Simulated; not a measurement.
# BaTiO3: P on a O site, part 3 of 4

Aim: put P on a O site into a supercell of BaTiO3 (R3m host), relax it, and see where its spin, its levels and any extra charge sit.

DFT PBE, scalar-relativistic, plane waves, PAW.

**4. The neutral defect**

File input.yaml:

```yaml
crystal:
  lattice:
    - [5.654733, 3.264762, 4.636787]
    - [-5.654733, 3.264762, 4.636787]
    - [0.0, -6.529523, 4.636787]
  atoms:
    - { symbol: Ba, position: [-0.0076301831, -0.0038723222, -0.0003367054] }
    - { symbol: Ba, position: [-0.0083367104, -0.0090937318, 0.5005801186] }
    - { symbol: Ba, position: [-0.0118800438, 0.5046075674, -0.000725907], spin: 0.2 }
    - { symbol: Ba, position: [-0.0054506572, 0.5033318097, 0.499856389] }
    - { symbol: Ba, position: [0.5094096018, -0.0073247947, -0.0006722799], spin: 0.2 }
    - { symbol: Ba, position: [0.5025111326, -0.0041735291, 0.4996448537] }
    - { symbol: Ba, position: [0.5166958476, 0.5113807417, -0.0006605071], spin: 0.2 }
    - { symbol: Ba, position: [0.5036670928, 0.5027955362, 0.4990978503] }
    - { symbol: Ti, position: [0.2333803557, 0.236591149, 0.2782564319], spin: 0.2 }
    - { symbol: Ti, position: [0.2343995565, 0.2370004328, 0.7273902535], spin: 0.2 }
    - { symbol: Ti, position: [0.2432147794, 0.7398027523, 0.2426742093] }
    - { symbol: Ti, position: [0.243369387, 0.7396180152, 0.7442943652] }
    - { symbol: Ti, position: [0.7414041511, 0.2430338236, 0.2482325345] }
    - { symbol: Ti, position: [0.7409581639, 0.2434077761, 0.7402541197] }
    - { symbol: Ti, position: [0.7447775165, 0.7463779431, 0.2466685442] }
    - { symbol: Ti, position: [0.7447900402, 0.7461808076, 0.7431987756] }
    - { symbol: P, position: [0.2655378509, 0.2644695016, 0.0034157962], spin: 0.3 }
    - { symbol: O, position: [0.2675870154, 0.2753940161, 0.5026467453] }
    - { symbol: O, position: [0.2552455644, 0.759387754, 0.0065215283] }
    - { symbol: O, position: [0.2538749553, 0.7530205584, 0.507521347] }
    - { symbol: O, position: [0.7570087223, 0.2536124704, 0.0073767315] }
    - { symbol: O, position: [0.7562487217, 0.2533036773, 0.5053125305] }
    - { symbol: O, position: [0.7551608069, 0.7552759682, 0.0067983982] }
    - { symbol: O, position: [0.7543306475, 0.7544793491, 0.5059772955] }
    - { symbol: O, position: [0.0024392334, 0.2516537491, 0.2718437973], spin: 0.2 }
    - { symbol: O, position: [0.0033650125, 0.2520280242, 0.7360787589], spin: 0.2 }
    - { symbol: O, position: [0.0063632171, 0.7543198477, 0.2528143412] }
    - { symbol: O, position: [0.0058651352, 0.754195045, 0.75513293] }
    - { symbol: O, position: [0.5151501167, 0.252114182, 0.2660684557], spin: 0.2 }
    - { symbol: O, position: [0.5136587488, 0.252432101, 0.7406496472] }
    - { symbol: O, position: [0.5083978407, 0.7546468132, 0.2534465132] }
    - { symbol: O, position: [0.5086654283, 0.7545797069, 0.7540343183] }
    - { symbol: O, position: [0.2522977614, 0.0068279239, 0.2625120696], spin: 0.05 }
    - { symbol: O, position: [0.2529085246, 0.0073335391, 0.7450446379], spin: 0.2 }
    - { symbol: O, position: [0.2527517267, 0.5101121724, 0.2532760925], spin: 0.2 }
    - { symbol: O, position: [0.2533731069, 0.509924673, 0.7538506416] }
    - { symbol: O, position: [0.7550141191, 0.0029290937, 0.254229331] }
    - { symbol: O, position: [0.7549126922, 0.0032544262, 0.7532873515] }
    - { symbol: O, position: [0.7551898388, 0.5096604617, 0.2539862662] }
    - { symbol: O, position: [0.7550495561, 0.5091402946, 0.7529891037] }
magnetization:
  spin_polarized: true
basis:
  ecutwfc: 420
  fft_grid_basis: typed
kpoints:
  mp_grid: { grid: [3, 3, 3] }
hamiltonian:
  xc: pbe
  pseudopotentials: { kind: paw }
scf:
  occupations: { method: gaussian, width: 0.05 }
output:
  forces: true
  stress: false
  eigenvalues: true
  bader: true
  write_density: true
  volumetric_format: npy
  populations: true
```

Launch:

```bash
dft run input.yaml --threads 4 --pin off --max-ram 10240MiB --backend cpu --events-out ev --progress --plain --runs-dir out
```

The program printed:

```text
Warning: RAYON_NUM_THREADS=4 ignored (pool sized by the plan → 4); use --threads N
[... 11 set-up lines as earlier in the session ...]
Crystal: 40 atoms, lattice volume = 513.608 Å³
Basis set: ecut = 420 eV, 9993 PW (Γ), exchange–correlation on 108×108×108 points (8 copies of the dense FFT grid, shifted against one another)
Bands: 201, of which v1, the nominal top of the filled ones, is band 160 counted from 1 (159 counted from 0)
[... 2 set-up lines as earlier in the session ...]
Magnetic group: BNS 1.1 (UNI 1), of the structure as read, at distance tolerance 8.0e-5 Å
k-points: 14 of 27 (time reversal used)
[... 9 set-up lines as earlier in the session ...]
Initial density: superposition of atomic densities (chi_scale 0.1, normalization cell, long waves kept (reshape's long-wave potential 0.13 eV rms))
Starting moments: Σ|m| = 2.35 μB on 12 of 40 sites
[... 2 set-up lines as earlier in the session ...]
SCF iter   1: F=—  HF=-81451.101749 eV  |F-HF|=—  |Δ(HF+E_count)|=         —  Δρ=3.06e-2 (↑3.06e-2 ↓2.90e-2)  dr2=2.09e1  dr2_m=1.89e-1  M=0.961 μB ∫|m|=1.095 μB  β_m=0.30  ethr=3.10e-3  ⟨swp⟩=7.7  Hψ=26820  notcnv=0  defer=160
Mixer restart at iter 1: flushing history
preconditioner: auto → Kerker (q_TF=auto, 2.520 Å⁻¹)  [metal: Δε(μ)=0.017 eV  Ē_g=11.497 eV  σ=0.050 eV  W_gap=0.19  n_scr=146 (ndim 8)  ℏωp=25.3 eV  f_vac=0.000  D(μ)=5.06/eV (n_scr^D=18)]
spin=Collinear: Kerker preconditioning applied to the charge; magnetization (m = ρ↑ − ρ↓) channel mixes plain (no charge-response kernel on spin).
SCF iter   2: F=—  HF=-81452.134799 eV  |F-HF|=—  |Δ(HF+E_count)|=    1.03e0  Δρ=1.96e-2 (↑1.96e-2 ↓1.96e-2)  dr2=1.16e1  dr2_m=1.06e-1  M=0.993 μB ∫|m|=1.113 μB  β_m=0.59  ethr=3.10e-3  ⟨swp⟩=2.0  Hψ=6967  notcnv=0  defer=960
SCF iter   3: F=—  HF=-81459.045514 eV  |F-HF|=—  |Δ(HF+E_count)|=    6.91e0  Δρ=7.58e-3 (↑6.94e-3 ↓7.58e-3)  dr2=2.36e0  dr2_m=1.18e-2  M=1.000 μB ∫|m|=1.130 μB  β_m=0.75  ethr=3.10e-3  ⟨swp⟩=3.0  Hψ=8416  notcnv=0  defer=960
SCF iter   4: F=—  HF=-81459.184764 eV  |F-HF|=—  |Δ(HF+E_count)|=   1.39e-1  Δρ=4.68e-3 (↑4.54e-3 ↓4.68e-3)  dr2=6.05e-1  dr2_m=2.22e-3  M=1.000 μB ∫|m|=1.129 μB  β_m=0.74  ethr=7.39e-4  ⟨swp⟩=3.0  Hψ=9442  notcnv=0  defer=994
SCF iter   5: F=—  HF=-81459.151199 eV  |F-HF|=—  |Δ(HF+E_count)|=   3.36e-2  Δρ=3.08e-3 (↑3.08e-3 ↓2.96e-3)  dr2=2.68e-1  dr2_m=7.11e-4  M=1.000 μB ∫|m|=1.129 μB  β_m=0.71  ethr=1.90e-4  ⟨swp⟩=3.0  Hψ=9431  notcnv=0  defer=994
SCF iter   6: F=—  HF=-81459.174543 eV  |F-HF|=—  |Δ(HF+E_count)|=   2.33e-2  Δρ=1.12e-3 (↑1.12e-3 ↓1.11e-3)  dr2=5.44e-2  dr2_m=1.76e-4  M=1.000 μB ∫|m|=1.124 μB  β_m=0.76  ethr=8.41e-5  ⟨swp⟩=2.0  Hψ=7659  notcnv=0  defer=994
SCF iter   7: F=—  HF=-81459.174932 eV  |F-HF|=—  |Δ(HF+E_count)|=   3.89e-4  Δρ=6.59e-4 (↑6.59e-4 ↓6.37e-4)  dr2=2.13e-2  dr2_m=3.50e-5  M=1.000 μB ∫|m|=1.121 μB  β_m=0.73  ethr=1.71e-5  ⟨swp⟩=2.0  Hψ=10241  notcnv=0  defer=994
SCF iter   8: F=—  HF=-81459.171201 eV  |F-HF|=—  |Δ(HF+E_count)|=   3.73e-3  Δρ=3.22e-4 (↑3.07e-4 ↓3.22e-4)  dr2=6.09e-3  dr2_m=8.30e-6  M=1.000 μB ∫|m|=1.120 μB  β_m=0.75  ethr=6.68e-6  ⟨swp⟩=2.0  Hψ=8759  notcnv=0  defer=994
SCF iter   9: F=—  HF=-81459.170914 eV  |F-HF|=—  |Δ(HF+E_count)|=   2.87e-4  Δρ=1.94e-4 (↑1.88e-4 ↓1.94e-4)  dr2=2.59e-3  dr2_m=3.24e-6  M=1.000 μB ∫|m|=1.120 μB  β_m=0.83  ethr=1.91e-6  ⟨swp⟩=2.0  Hψ=7522  notcnv=0  defer=994
SCF iter  10: F=—  HF=-81459.170668 eV  |F-HF|=—  |Δ(HF+E_count)|=   2.47e-4  Δρ=1.29e-4 (↑1.29e-4 ↓1.26e-4)  dr2=7.69e-4  dr2_m=8.50e-7  M=1.000 μB ∫|m|=1.120 μB  β_m=0.88  ethr=8.12e-7  ⟨swp⟩=2.0  Hψ=9198  notcnv=0  defer=994
SCF iter  11: F=—  HF=-81459.170520 eV  |F-HF|=—  |Δ(HF+E_count)|=   1.48e-4  Δρ=1.08e-4 (↑1.07e-4 ↓1.08e-4)  dr2=2.69e-4  dr2_m=3.10e-7  M=1.000 μB ∫|m|=1.120 μB  β_m=0.76  ethr=2.41e-7  ⟨swp⟩=2.0  Hψ=10047  notcnv=0  defer=994
SCF iter  12: F=—  HF=-81459.170506 eV  |F-HF|=—  |Δ(HF+E_count)|=   1.39e-5  Δρ=4.46e-5 (↑4.30e-5 ↓4.46e-5)  dr2=5.84e-5  dr2_m=2.37e-7  M=1.000 μB ∫|m|=1.120 μB  β_m=0.82  ethr=8.42e-8  ⟨swp⟩=2.0  Hψ=9782  notcnv=0  defer=994
SCF iter  13: F=—  HF=-81459.173933 eV  |F-HF|=—  |Δ(HF+E_count)|=   3.43e-3  Δρ=3.04e-5 (↑2.95e-5 ↓3.04e-5)  dr2=2.30e-5  dr2_m=8.21e-8  M=1.000 μB ∫|m|=1.120 μB  β_m=0.82  ethr=1.83e-8  ⟨swp⟩=2.2  Hψ=10103  notcnv=0  defer=994
SCF iter  14: F=—  HF=-81459.173930 eV  |F-HF|=—  |Δ(HF+E_count)|=   2.51e-6  Δρ=1.89e-5 (↑1.81e-5 ↓1.89e-5)  dr2=9.16e-6  dr2_m=3.22e-8  M=1.000 μB ∫|m|=1.120 μB  β_m=0.75  ethr=7.20e-9  ⟨swp⟩=2.0  Hψ=9414  notcnv=0  defer=994
SCF iter  15: F=—  HF=-81459.173929 eV  |F-HF|=—  |Δ(HF+E_count)|=   1.19e-6  Δρ=8.62e-6 (↑8.16e-6 ↓8.62e-6)  dr2=2.28e-6  dr2_m=1.25e-8  M=1.000 μB ∫|m|=1.120 μB  β_m=0.73  ethr=2.87e-9  ⟨swp⟩=2.0  Hψ=9488  notcnv=0  defer=994
SCF iter  16: F=—  HF=-81459.173930 eV  |F-HF|=—  |Δ(HF+E_count)|=   2.94e-7  Δρ=5.77e-6 (↑5.40e-6 ↓5.77e-6)  dr2=1.15e-6  dr2_m=5.86e-9  M=1.000 μB ∫|m|=1.120 μB  β_m=0.68  ethr=7.16e-10  ⟨swp⟩=2.0  Hψ=9972  notcnv=0  defer=994
SCF iter  17: F=—  HF=-81459.173929 eV  |F-HF|=—  |Δ(HF+E_count)|=   7.68e-8  Δρ=2.56e-6 (↑2.23e-6 ↓2.56e-6)  dr2=3.40e-7  dr2_m=2.32e-9  M=1.000 μB ∫|m|=1.120 μB  β_m=0.75  ethr=3.60e-10  ⟨swp⟩=2.0  Hψ=8490  notcnv=0  defer=994
SCF iter  18: F=—  HF=-81459.173929 eV  |F-HF|=—  |Δ(HF+E_count)|=   2.47e-8  Δρ=1.90e-6 (↑1.83e-6 ↓1.90e-6)  dr2=1.51e-7  dr2_m=1.32e-10  M=1.000 μB ∫|m|=1.120 μB  β_m=0.79  ethr=1.06e-10  ⟨swp⟩=2.0  Hψ=8981  notcnv=0  defer=994
SCF iter  19: F=-81459.173929 eV  HF=-81459.173929 eV  |F-HF|=4.07e-8  |Δ(HF+E_count)|=   2.16e-8  Δρ=9.19e-7 (↑9.19e-7 ↓9.19e-7)  dr2=4.88e-8  dr2_m=1.77e-11  M=1.000 μB ∫|m|=1.120 μB  ethr=3.13e-11  ⟨swp⟩=15.1  Hψ=34702  notcnv=0
SCF 1 converged in 19 iterations: F = -81459.173929 eV  dr2 = 4.88e-8
SCF converged after 19 iterations
Magnetization: 1.0000 μB (160.0000 up, 159.0000 down)
Absolute magnetization: 1.1233 μB (∫|ρ↑−ρ↓|, with the PAW one-centre terms)
Spin contamination: 0.0052 ħ² per cell (⟨S²⟩ above its minimum at these occupations)
Per-site moments (μB) at R_I (Å): [(0.011062103375334784, 1.1184765499050267), (0.0005790608336704819, 1.108303012961421), (0.01112109615179681, 1.1217824237394454), (0.0003453341915650036, 1.1236580206401907), (0.013227639844191773, 1.1274269776070487), (0.0007251765471506954, 1.1402335221182183), (0.021293850081326216, 1.128787032622673), (0.00033606997782606896, 1.0843920165725445), (-0.008923167159191276, 0.7614292019606487), (-0.00888258193298411, 0.76052071579238), (0.004715217393561387, 0.7600509230467805), (0.004213469535114359, 0.7599793969167901), (-0.0014418252317791715, 0.7500955866971958), (-0.0013261887155931605, 0.7513800383640911), (0.0005246508186066976, 0.7815313108883936), (-3.0134236665491857e-5, 0.7811661604001079), (0.3018880455356265, 0.9182200264985056), (0.0022200481013673152, 0.76052071579238), (0.01027372490505227, 0.7835221169487881), (0.012940963822360447, 0.7839731768445323), (-0.000162537030017799, 0.7978533427878842), (0.0008616660095699639, 0.7782199862877998), (0.015736130928130195, 0.7935118174288129), (0.00046279767331679894, 0.7846010092118286), (-7.38161697932989e-5, 0.7647353026359764), (2.815793558984461e-6, 0.7651487134051845), (-0.00027569206228660975, 0.7843892335820066), (-0.0002587428891662233, 0.7866464190908423), (0.0007515053296132023, 0.7500955866971958), (0.0006870072342177357, 0.7513800383640911), (-8.67266938572694e-5, 0.7815313108883936), (5.4624840672186485e-6, 0.7811661604001079), (0.050673084460703496, 0.7633152449962919), (0.04881373157607831, 0.7630628234174475), (0.04207602296154583, 0.7600509230467805), (0.04520444883618971, 0.7599793969167901), (0.00013177199235183488, 0.7945169974858058), (0.0003209259923194161, 0.7955960661347956), (0.0002501151054066816, 0.7829538495039596), (0.0007830608055732691, 0.7842709931821891)]
Free energy (F): -81459.173929 eV
Harris-Foulkes:  -81459.173929 eV  (|F-HF|=4.07e-8)
Internal energy: -81459.173851 eV  (E = F + TS)
E sigma→0 (E₀):  -81459.173890 eV
Entropy (-TS):   -0.000078 eV (-0.002 meV/atom)
Fermi energy:    11.947286 eV
--- Per-component energies (eV) ---
  E_band       = -1028.045746
  E_kinetic    = 7694.361907
  E_local      = -16831.850882  (includes V_loc(G=0)·N_el)
  E_nonlocal   = 1624.355685
  E_hartree    = 6643.628060
  E_xc         = -3928.677861
  E_vxc        = -4348.150248  (∫ρ·V_xc dr)
  E_paw        = -54375.408025  (= ΣΔE_a)
  E_vpaw       = -2454.072107  (= ΣTr[D̂ρ^β])
  E_aug_tail   = 0.056510  (compensation charges beyond the density's cutoff)
  E_ewald      = -22285.639246
  E_smearing   = -0.000078  (= −TS)
  E_closure    = 0.000000  (closes the sum)
  Σ components = -81459.173929   (vs F -81459.173929, Δ=0.00e0)
--- Forces (eV/Å), atoms counted from 1 ---
  atom   1  Ba     0.01306102    -0.00791759     0.00220229
  atom   2  Ba     0.00334937    -0.02213677    -0.01194954
  atom   3  Ba     0.00795654    -0.00767848     0.00913900
  atom   4  Ba     0.00519650     0.00581240     0.00208039
  atom   5  Ba     0.00237035    -0.01235835    -0.01353037
  atom   6  Ba    -0.00306806    -0.01588754    -0.00507955
  atom   7  Ba    -0.01524640     0.01039464     0.01550832
  atom   8  Ba    -0.01145707    -0.01133819    -0.01008926
  atom   9  Ti    -0.03110346    -0.02761882    -0.03023976
  atom  10  Ti    -0.02510917    -0.02501682    -0.03398496
  atom  11  Ti    -0.01278208     0.02301470     0.01573280
  atom  12  Ti    -0.00046000    -0.01691190     0.02516892
  atom  13  Ti    -0.01016969     0.01115808     0.00623011
  atom  14  Ti    -0.02505641    -0.02797112     0.03407849
  atom  15  Ti    -0.00210157     0.01952597    -0.00095580
  atom  16  Ti    -0.02118953    -0.01961114     0.02741934
  atom  17  P      0.01798421     0.01005725    -0.03113743
  atom  18  O      0.01464312    -0.00349944     0.01735947
  atom  19  O      0.01214113    -0.00609835    -0.01076379
  atom  20  O      0.00077531     0.01729952    -0.00957903
  atom  21  O     -0.00404840     0.01832096    -0.01998097
  atom  22  O     -0.00351472    -0.00459656    -0.01342791
  atom  23  O     -0.00020668     0.00162242    -0.00386689
  atom  24  O     -0.00136208     0.01380655    -0.00169403
  atom  25  O      0.01923784     0.01524945     0.01795645
  atom  26  O      0.01926434     0.01953134     0.02828779
  atom  27  O     -0.00250547    -0.00276305    -0.00279425
  atom  28  O      0.00197343     0.00171670    -0.00495074
  atom  29  O      0.00522375     0.01026379     0.00541469
  atom  30  O      0.03410956     0.02378838     0.03649342
  atom  31  O     -0.00793153    -0.00454261    -0.00499614
  atom  32  O      0.00460116     0.00775614     0.00361205
  atom  33  O      0.00150937    -0.00851327     0.01747393
  atom  34  O     -0.00338431     0.01905235    -0.01612875
  atom  35  O     -0.00845945    -0.00692969     0.02451727
  atom  36  O     -0.00252129     0.02177026    -0.02395041
  atom  37  O      0.00225913    -0.00220986    -0.00298388
  atom  38  O     -0.00366808    -0.00170379    -0.00696616
  atom  39  O      0.01361904    -0.01482526    -0.00424735
  atom  40  O      0.01615456     0.00000139    -0.02541957
  max |Σ_I F_I| component: 8.43e-5 eV/Å
--- Band table (eV; the first three rows and the last of 28) ---
[... 4 lines left out ...]
--- Löwdin populations: 40 sites ---
  site symbol       q [e]    m [muB]
     0     Ba      8.2259     0.0083
     1     Ba      8.2168     0.0004
     2     Ba      8.2223     0.0078
     3     Ba      8.2200     0.0003
     4     Ba      8.2212     0.0097
     5     Ba      8.2204     0.0005
     6     Ba      8.2129     0.0155
     7     Ba      8.2222     0.0003
     8     Ti     10.9818    -0.0146
     9     Ti     10.9750    -0.0150
    10     Ti     10.8126     0.0067
    11     Ti     10.8120     0.0055
    12     Ti     10.8182    -0.0023
    13     Ti     10.8215    -0.0022
    14     Ti     10.8189     0.0004
    15     Ti     10.8201    -0.0004
    16      P      5.6144     0.6878
    17      O      6.7771     0.0025
    18      O      6.8689     0.0117
    19      O      6.8756     0.0142
    20      O      6.9198    -0.0002
    21      O      6.8530     0.0010
    22      O      6.9064     0.0149
    23      O      6.8811     0.0005
    24      O      6.8481     0.0000
    25      O      6.8510     0.0001
    26      O      6.8802    -0.0003
    27      O      6.8837    -0.0003
    28      O      6.8281     0.0012
    29      O      6.8289     0.0011
    30      O      6.8813     0.0000
    31      O      6.8808     0.0001
    32      O      6.8352     0.0598
    33      O      6.8359     0.0576
    34      O      6.8183     0.0468
    35      O      6.8174     0.0503
    36      O      6.8888     0.0002
    37      O      6.8929     0.0003
    38      O      6.8901     0.0003
    39      O      6.8921     0.0008
  spilling = 0.009182 (of n_electrons = 319.000000)
--- Bader charges: 40 sites ---
  site symbol  charge [e]  shift [e]    m [muB]
     0     Ba      1.5032     0.0000     0.0228
     1     Ba      1.5146     0.0000     0.0012
     2     Ba      1.4911     0.0000     0.0217
     3     Ba      1.5267     0.0000     0.0007
     4     Ba      1.4928     0.0000     0.0255
     5     Ba      1.5274     0.0000     0.0013
     6     Ba      1.4812     0.0000     0.0379
     7     Ba      1.5362     0.0000     0.0008
     8     Ti      2.0342     0.0048    -0.0103
     9     Ti      2.0417     0.0048    -0.0106
    10     Ti      2.1921     0.0042     0.0067
    11     Ti      2.1933     0.0041     0.0059
    12     Ti      2.1923     0.0043    -0.0020
    13     Ti      2.1887     0.0046    -0.0019
    14     Ti      2.1977     0.0037     0.0007
    15     Ti      2.1962     0.0037    -0.0001
    16      P     -0.8389     0.0001     0.6281
    17      O     -1.2107     0.0032     0.0015
    18      O     -1.2458     0.0012     0.0113
    19      O     -1.2444     0.0011     0.0158
    20      O     -1.2767     0.0009    -0.0001
    21      O     -1.2337     0.0014     0.0007
    22      O     -1.2584     0.0010     0.0179
    23      O     -1.2520     0.0012     0.0005
    24      O     -1.2346     0.0017    -0.0005
    25      O     -1.2376     0.0017    -0.0004
    26      O     -1.2522     0.0012    -0.0002
    27      O     -1.2542     0.0011    -0.0003
    28      O     -1.2009     0.0023     0.0004
    29      O     -1.2050     0.0023     0.0004
    30      O     -1.2495     0.0012     0.0000
    31      O     -1.2488     0.0012     0.0000
    32      O     -1.2214     0.0017     0.0605
    33      O     -1.2224     0.0017     0.0581
    34      O     -1.1973     0.0018     0.0502
    35      O     -1.1969     0.0018     0.0533
    36      O     -1.2591     0.0011     0.0003
    37      O     -1.2614     0.0011     0.0005
    38      O     -1.2528     0.0012     0.0005
    39      O     -1.2547     0.0011     0.0011
  estimated error of the sums over rays = 6.5e-4 e
```

It took 8.8 min on 4 threads of Arm Neoverse V1, shared host; peak memory 3.5 GiB.

Spin density, up less down.

Spin density, up less down in a lattice plane of the grid's cell (edges 8.01 and 8.01 Å, at 0.252 of the third edge), which holds Ti and P and O.

Ten even steps from ' ' (-9.55 × 10⁻³ e/Å³) to '@' (222.12 × 10⁻³ e/Å³):
```
    ::==**++..::****--..                        
      ..::::    ::::..                          
        ..                                      
==--                  ::++..                  ..
==::                  ::--::..                ..
==..                    ..::..                ::
..                                            ..
                                                
                                                
                                  ......        
                                                
                                                
..                                            ..
==..                    ..::..                ::
==--                  ::==..                  ..
==::                  ::==..                  ..
        ....                                    
    ..::--::    --::..                          
    ::==##**..::####--..                        
  ..::**@@##..::@@@@==::          ......        
```
Columns run along the first of these edges and rows up along the second, over one cell in 24 and 20 even steps from the bottom left corner. Atoms in the plane (fractional): Ti at (0.24, 0.28), Ti at (0.24, 0.73), Ti at (0.74, 0.24), Ti at (0.74, 0.74), P at (0.26, 0.00), O at (0.28, 0.50), O at (0.76, 0.01), O at (0.75, 0.51), O at (0.01, 0.26), O at (0.01, 0.75), O at (0.51, 0.25), O at (0.51, 0.75).

*How large is the moment, and where does it sit?*

- The supercell carries 1.0 μB.
- The unpaired spin is localised: about 95 % lies on the atoms within 3.2 Å of the site, which are 40 % of all atoms; mostly on the P atom at the site (60 %) and four O atoms 2.8 Å from the site (25 % together).

Density of the defect cell less that of the perfect one in a lattice plane of the grid's cell (edges 8.01 and 8.01 Å, at 0.252 of the third edge), which holds Ti and P and O.

Values in e/Å³, 12 rows by 12 columns:
```
-0.02  0.03  0.10 -0.19  0.20  0.08  0.00  0.00 -0.02  0.08  0.07  0.00
-0.51 -0.14 -0.09 -0.71  0.01 -0.02 -0.06  0.02  0.08  0.14  0.00 -0.06
 0.03 -0.08  0.05 -0.95 -0.59 -0.07 -0.03  0.10  0.33  0.00 -0.16  0.05
 0.49  0.13  0.66  1.50  0.08 -0.01  0.00  0.02  0.03 -0.24 -0.06  0.07
 0.02  0.00 -0.23 -0.59  0.19  0.02  0.00  0.00  0.00 -0.10 -0.04  0.00
 0.00 -0.03 -0.66 -1.05  1.53  0.07  0.00  0.00  0.07  0.05 -0.06  0.00
 0.02  0.01 -0.05  0.23  0.32  0.03  0.00  0.00  0.02  0.05  0.00  0.01
 0.55  0.15  1.26  3.56  0.32 -0.01 -0.08  0.00  0.05  0.02 -0.01  0.08
-0.16 -0.18 -0.16 -1.37 -0.70 -0.08 -0.03  0.12  0.29 -0.02 -0.16  0.04
-0.34 -0.12 -0.44 -2.30 -0.17 -0.01  0.02  0.03  0.06 -0.07 -0.04 -0.05
-0.01  0.02 -0.07 -1.21  0.00  0.07  0.01 -0.01 -0.08 -0.19  0.03  0.00
 0.00  0.04 -0.67 -7.01 -1.13  0.11  0.01 -0.01 -0.21 -0.06  0.35  0.01
```
Columns run along the first of these edges and rows up along the second, over one cell in 12 and 12 even steps from the bottom left corner. Atoms in the plane (fractional): Ti at (0.24, 0.28), Ti at (0.24, 0.73), Ti at (0.74, 0.24), Ti at (0.74, 0.74), P at (0.26, 0.00), O at (0.28, 0.50), O at (0.76, 0.01), O at (0.75, 0.51), O at (0.01, 0.26), O at (0.01, 0.75), O at (0.51, 0.25), O at (0.51, 0.75).

(Part 3 of 4 ends here.)
